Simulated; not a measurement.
# AgCl: properties of a relaxed candidate

The task, for AgCl: compute bands, density of states and charges, tighten the relaxation, compute its phonons and get the carriers' masses.

Program: an electronic-structure code. Level of theory: DFT PBE, scalar-relativistic, plane waves, PAW. These are calculated values, not measurements.

### 1 The starting structure

The structure is cubic, space group F-43m (No. 216). The conventional cell has a = 6.059 Å, b = 6.059 Å, c = 6.059 Å, α = 90.00°, β = 90.00°, γ = 90.00°. Around Ag (site symmetry -43m) lie 4 Cl at 2.62 Å. Cl (site symmetry -43m) has 4 Ag at 2.62 Å as nearest neighbours.

As a file:

```
CELL_PARAMETERS angstrom
0.00000 3.02967 3.02967
3.02967 0.00000 3.02967
3.02967 3.02967 0.00000
ATOMIC_POSITIONS crystal
Ag 0.00000 0.00000 0.00000
Cl 0.25000 0.25000 0.25000
```

The cell was relaxed beforehand at this level, from a database cell with other species swapped in; it needn't be the stable form of this composition. At a tolerance of 0.02 Å it has space group F-43m (No. 216); it has 27.81 Å³/atom, an uncorrected energy of -0.48 eV/atom over the elements.

### 2 Electronic structure at the relaxed geometry

The input, input.yaml:

```yaml
crystal:
  lattice:
    - [0.0, 3.0296700899, 3.0296700899]
    - [3.0296700899, 0.0, 3.0296700899]
    - [3.0296700899, 3.0296700899, 0.0]
  atoms:
    - { symbol: Ag, position: [0.0, 0.0, 0.0] }
    - { symbol: Cl, position: [0.25, 0.25, 0.25] }
basis:
  ecutwfc: 420
kpoints:
  mp_grid: { grid: [8, 8, 8] }
  band_path:
    path:
      - [[0.0, 0.0, 0.0], [-0.5, -0.5, 0.0], [-0.375, -0.375, 0.25]]
      - [[-0.375, 0.0, 0.375], [0.0, 0.0, 0.0], [0.0, 0.0, 0.5], [-0.5, -0.25, 0.25], [-0.5, -0.5, 0.0]]
    npoints: 14
hamiltonian:
  xc: pbe
scf:
  occupations: { method: gaussian, width: 0.02 }
  n_extra_bands: 6
output:
  forces: true
  stress: true
  eigenvalues: true
  populations: true
  dos: { projected: true, de: 0.02, nscf_kmesh: { grid: [12, 12, 12] } }
  bader: true
  write_density: true
  write_potential: true
  elf: true
  volumetric_format: npy
```

Command:

```bash
> dft run input.yaml --threads 1 --pin off --max-ram 2048MiB --backend cpu --events-out ev --progress --plain --runs-dir out
```

The program printed:

```text
Warning: RAYON_NUM_THREADS=1 ignored (pool sized by the plan → 1); use --threads N
scf.n_extra_bands = 6 over 13 filled bands (N_el = 26.0): the run solves 19 bands
Engine: dft, aarch64-unknown-linux-gnu
Pseudopotentials: kind: paw
Pseudopotential: Ag, paw, valence charge 19, recommended cutoff 420 eV (normal), Ag.paw
Pseudopotential: Cl, paw, valence charge 7, recommended cutoff 420 eV (normal), Cl.paw
Functional definition: PBE
  parameter kappa = 0.804
  parameter beta = 0.06672455060314922
  exchange = pbe_x(kappa = kappa, mu = beta*pi^2/3)
  correlation = pbe_c(beta = beta)
Crystal: 2 atoms, lattice volume = 55.618 Å³
Basis set: ecut = 420 eV, 1067 PW (Γ), exchange–correlation on 60×60×60 points (8 copies of the dense FFT grid, shifted against one another)
Bands: 19, of which v1, the nominal top of the filled ones, is band 13 counted from 1 (12 counted from 0)
Symmetry: 24 space group operations
Space group: F-43m (ITA 216), of the structure as read, at distance tolerance 3.8e-5 Å
k-points: 29 of 512 (time reversal used)
Non-local potential: Ag, projectors of the file, l = 0: 3, l = 1: 2, l = 2: 2, l = 3: 1
Non-local potential: Cl, projectors of the file, l = 0: 2, l = 1: 2, l = 2: 2
PAW form: soft (Blöchl's): semilocal exchange-correlation on the pseudo side does not see the compensation charge
PAW one-centre angular grid: Ag, 590 points (default); XC on 64 Gauss nodes
PAW one-centre angular grid: Cl, 110 points (default); XC on 64 Gauss nodes
Initial density: superposition of atomic densities (neutral atoms: chi_scale 0, normalization atom), corrected by the library's trained network
Initial wavefunctions: pseudopotential atomic-orbital guess
Functional: x = pbe(κ = 0.804, μ = 0.2195149727645171), c = pbe(β = 0.06672455060314922)
SCF iter   1: F=—  HF=-8670.947078 eV  |F-HF|=—  |Δ(HF+E_count)|=         —  Δρ=5.22e-4  dr2=1.98e-4  ethr=1.77e-3  ⟨swp⟩=5.1  Hψ=2693  notcnv=0
preconditioner: auto → none  [insulator: Δε(μ)=1.292 eV  Ē_g=12.161 eV  σ=0.020 eV  W_gap=1.00  n_scr=14 (ndim 8)  ℏωp=21.1 eV  f_vac=0.220  D(μ)=0.00/eV (n_scr^D=0)  ε∞_Penn≈4.0]
SCF iter   2: F=—  HF=-8670.948315 eV  |F-HF|=—  |Δ(HF+E_count)|=   1.24e-3  Δρ=4.37e-4  dr2=8.18e-5  ethr=7.62e-7  ⟨swp⟩=3.4  Hψ=1464  notcnv=0  defer=38
SCF iter   3: F=—  HF=-8670.948364 eV  |F-HF|=—  |Δ(HF+E_count)|=   4.94e-5  Δρ=1.58e-4  dr2=9.10e-6  ethr=3.15e-7  ⟨swp⟩=2.0  Hψ=773  notcnv=0  defer=38
SCF iter   4: F=—  HF=-8670.948406 eV  |F-HF|=—  |Δ(HF+E_count)|=   4.25e-5  Δρ=5.77e-5  dr2=1.48e-6  ethr=3.50e-8  ⟨swp⟩=2.0  Hψ=788  notcnv=0  defer=38
iter 5 did not close the SCF: its close was put off for the readings that it lacked (scf_convergence_deferred on its scf_iter line)
SCF iter   5: F=-8670.948416 eV  HF=-8670.948416 eV  |F-HF|=1.73e-7  |Δ(HF+E_count)|=   9.56e-6  Δρ=1.30e-5  dr2=8.43e-8  ethr=5.68e-9  ⟨swp⟩=2.0  Hψ=785  notcnv=0  defer=38
SCF iter   6: F=-8670.948416 eV  HF=-8670.948416 eV  |F-HF|=2.87e-9  |Δ(HF+E_count)|=   2.29e-7  Δρ=3.10e-6  dr2=6.91e-9  ethr=3.24e-10  ⟨swp⟩=9.4  Hψ=3536  notcnv=0
SCF 1 converged in 6 iterations: F = -8670.948416 eV  dr2 = 6.91e-9
NSCF: frozen V_eff on 86 k-points
NSCF: frozen V_eff on 72 k-points
SCF converged after 6 iterations
Free energy (F): -8670.948416 eV
Harris-Foulkes:  -8670.948416 eV  (|F-HF|=2.87e-9)
Internal energy: -8670.948416 eV  (E = F + TS)
E sigma→0 (E₀):  -8670.948416 eV
Fermi energy:    5.331709 eV
--- Per-component energies (eV) ---
  E_band       = -440.851091
  E_kinetic    = 688.703944
  E_local      = -3786.286984  (includes V_loc(G=0)·N_el)
  E_nonlocal   = 112.163013
  E_hartree    = 1655.845184
  E_xc         = -289.694712
  E_vxc        = -353.726673  (∫ρ·V_xc dr)
  E_paw        = -4564.608204  (= ΣΔE_a)
  E_vpaw       = -413.398139  (= ΣTr[D̂ρ^β])
  E_aug_tail   = 0.000399  (compensation charges beyond the density's cutoff)
  E_ewald      = -2487.071057
  E_smearing   = -0.000000  (= −TS)
  E_closure    = 0.000000  (closes the sum)
  Σ components = -8670.948416   (vs F -8670.948416, Δ=0.00e0)
--- Forces (eV/Å), atoms counted from 1 ---
  atom   1  Ag    -0.00000000     0.00000000    -0.00000000
  atom   2  Cl    -0.00000000     0.00000000     0.00000000
  max |Σ_I F_I| component: 1.58e-16 eV/Å
--- Stress (GPa, compression-positive) ---
       -0.005380      -0.000000      -0.000000
       -0.000000      -0.005380       0.000000
       -0.000000       0.000000      -0.005380
  P = ⅓ Tr σ = -0.0054 GPa (-0.054 kbar)
--- Band table (eV; the first three rows and the last of 29) ---
  k-point 0: bands = ["-84.7933", "-48.3274", "-48.3274", "-48.3274", "-9.9782", "0.8038", "0.8038", "0.8038", "2.6684", "2.6684", "4.6842", "4.6842", "4.6842", "5.9789", "12.7427", "12.7427", "12.7427", "17.0551", "17.0551"]
  k-point 1: bands = ["-84.7933", "-48.3275", "-48.3274", "-48.3274", "-9.9546", "0.7658", "0.8323", "0.8323", "2.6645", "2.6645", "4.3019", "4.6146", "4.6146", "6.4713", "12.2856", "12.8759", "12.8759", "16.5846", "16.5846"]
  k-point 2: bands = ["-84.7933", "-48.3278", "-48.3275", "-48.3275", "-9.8973", "0.7117", "0.8993", "0.8993", "2.6697", "2.6697", "3.6448", "4.4369", "4.4369", "7.3772", "11.6071", "13.0920", "13.0920", "16.3376", "16.3376"]
  k-point 28: bands = ["-84.7932", "-48.3280", "-48.3279", "-48.3277", "-9.7626", "0.8284", "0.9666", "1.3040", "2.6110", "2.8775", "2.9859", "3.0258", "3.7373", "10.1223", "10.8394", "12.5060", "13.2311", "15.8071", "17.8291"]
--- Löwdin populations: 2 sites ---
  site symbol       q [e]
     0     Ag     18.3953
     1     Cl      7.5056
  spilling = 0.003810 (of n_electrons = 26.000000)
--- Bader charges: 2 sites ---
  site symbol  charge [e]  shift [e]
     0     Ag      0.5477     0.0016
     1     Cl     -0.5477     0.0016
  estimated error of the sums over rays = 1.8e-4 e
```

Wall time 19 s (1 thread of Arm Neoverse V2, shared host); peak memory 0.32 GiB.

Site by site:

```
atom  Löwdin electrons  Bader charge (e)  Bader volume (Å³)
 Ag1             18.40             +0.55               25.7
 Cl2              7.51             -0.55               29.6
```

From bands.tsv, the levels nearest the gap at the path's corners, in eV from the valence-band top:

```
point  band 10  band 11  band 12  band 13  band 14  band 15  band 16
    Γ    -2.01     0.00     0.00     0.00     1.29     8.06     8.06
    X    -1.88    -1.63    -1.27    -1.27     4.87     5.33     8.66
    U    -1.95    -1.77    -1.27    -0.99     5.21     5.76     8.22
    K    -1.95    -1.77    -1.27    -0.99     5.21     5.76     8.22
    Γ    -2.01     0.00     0.00     0.00     1.29     8.06     8.06
    L    -1.96    -1.88    -0.54    -0.54     3.74     6.65     8.40
    W    -1.81    -1.70    -1.66    -0.95     5.44     6.16     7.82
    X    -1.88    -1.63    -1.27    -1.27     4.87     5.33     8.66
```

Highest filled and lowest empty level along the path:

```
distance (1/Å)  highest filled (eV)  lowest empty (eV)
          0.00                 0.00               1.29
          0.30                -0.22               2.10
          0.59                -0.74               3.52
          0.89                -1.19               4.66
          1.09                -1.26               4.89
          1.19                -1.21               5.04
          1.30                -1.11               5.21
          1.40                -0.99               5.21
          1.64                -0.66               4.71
          1.95                -0.27               3.28
          2.27                -0.04               1.84
          2.57                -0.01               1.34
          2.82                -0.14               2.16
          3.08                -0.36               3.18
          3.34                -0.53               3.72
          3.56                -0.58               3.94
          3.77                -0.73               4.61
          3.98                -0.90               5.26
          4.17                -0.95               5.44
          4.32                -1.01               5.41
          4.47                -1.14               5.12
          4.62                -1.26               4.88
```

Counts of states by energy window (eV from the valence-band top), total and by projection:

```
from  to  total  Ag 5s  Ag 4d  Cl 3p
  -4  -3   5.41   0.21   1.70   3.47
  -3  -2   1.80   0.00   1.77   0.01
  -2  -1   5.06   0.04   4.47   0.49
  -1   0   3.14   0.02   1.86   1.22
   0   1   0.00   0.00   0.00   0.00
   1   2   0.03   0.03   0.00   0.00
   2   3   0.19   0.14   0.00   0.03
   3   4   0.53   0.39   0.00   0.08
   4   5   0.92   0.62   0.00   0.14
   5   6   0.68   0.27   0.00   0.07
   6   7   1.51   0.04   0.01   0.04
```

A further 11 or so states lie below the table's range.

The maps below are laid out on this run's own conventional cell (a, b, c = 6.059, 6.059, 6.059 Å).

Density in a lattice plane of the grid's cell (edges 6.06 and 6.06 Å, at 0.000 of the third edge), which holds Ag.

Ten even steps from ' ' (0.01 e/Å³) to '@' (21.09 e/Å³):
```
##++::                                      ::++
::::..                                      ..::
                                                
                                                
                                                
                                                
                                                
                    ..::::::..                  
                    ::++##++::                  
                  ..==##@@##==..                
                    ::++##++::                  
                    ..::::::..                  
                                                
                                                
                                                
                                                
                                                
::::..                                      ..::
##++::                                      ::++
@@##==..                                  ..==##
```
Columns run along the first of these edges and rows up along the second, over one cell in 24 and 20 even steps from the bottom left corner. Atoms in the plane (fractional): Ag at (0.00, 0.00), Ag at (0.50, 0.50).

ELF in the same plane.

Ten even steps from ' ' (0.00) to '@' (0.87):
```
%%##**==::..                          ..::==**##
****++--....                          ....--++**
----::............              ............::--
............::::....          ....::::..........
      ....::--::....          ....::--::....    
      ....::::......................::::....    
        ............::------::............      
              ....--++******++--....            
              ..::==**##%%##**==::..            
              ..--++##%%@@%%##++--..            
              ..::==**##%%##**==::..            
              ....--++******++--....            
        ............::------::............      
      ....::::......................::::....    
      ....::--::....          ....::--::....    
............::::....          ....::::..........
----::............              ............::--
****++--....                          ....--++**
%%##**==::..                          ..::==**##
@@%%##++--..                          ..--++##%%
```
Columns run along the first of these edges and rows up along the second, over one cell in 24 and 20 even steps from the bottom left corner. Atoms in the plane (fractional): Ag at (0.00, 0.00), Ag at (0.50, 0.50).

Both are smooth fields of the valence electrons: close to the nuclei they are not physical.

The highest ELF values outside the cores: 0.88 in the shell around Cl, 0.8 Å from Cl.

(Part 1 of 4 ends here.)
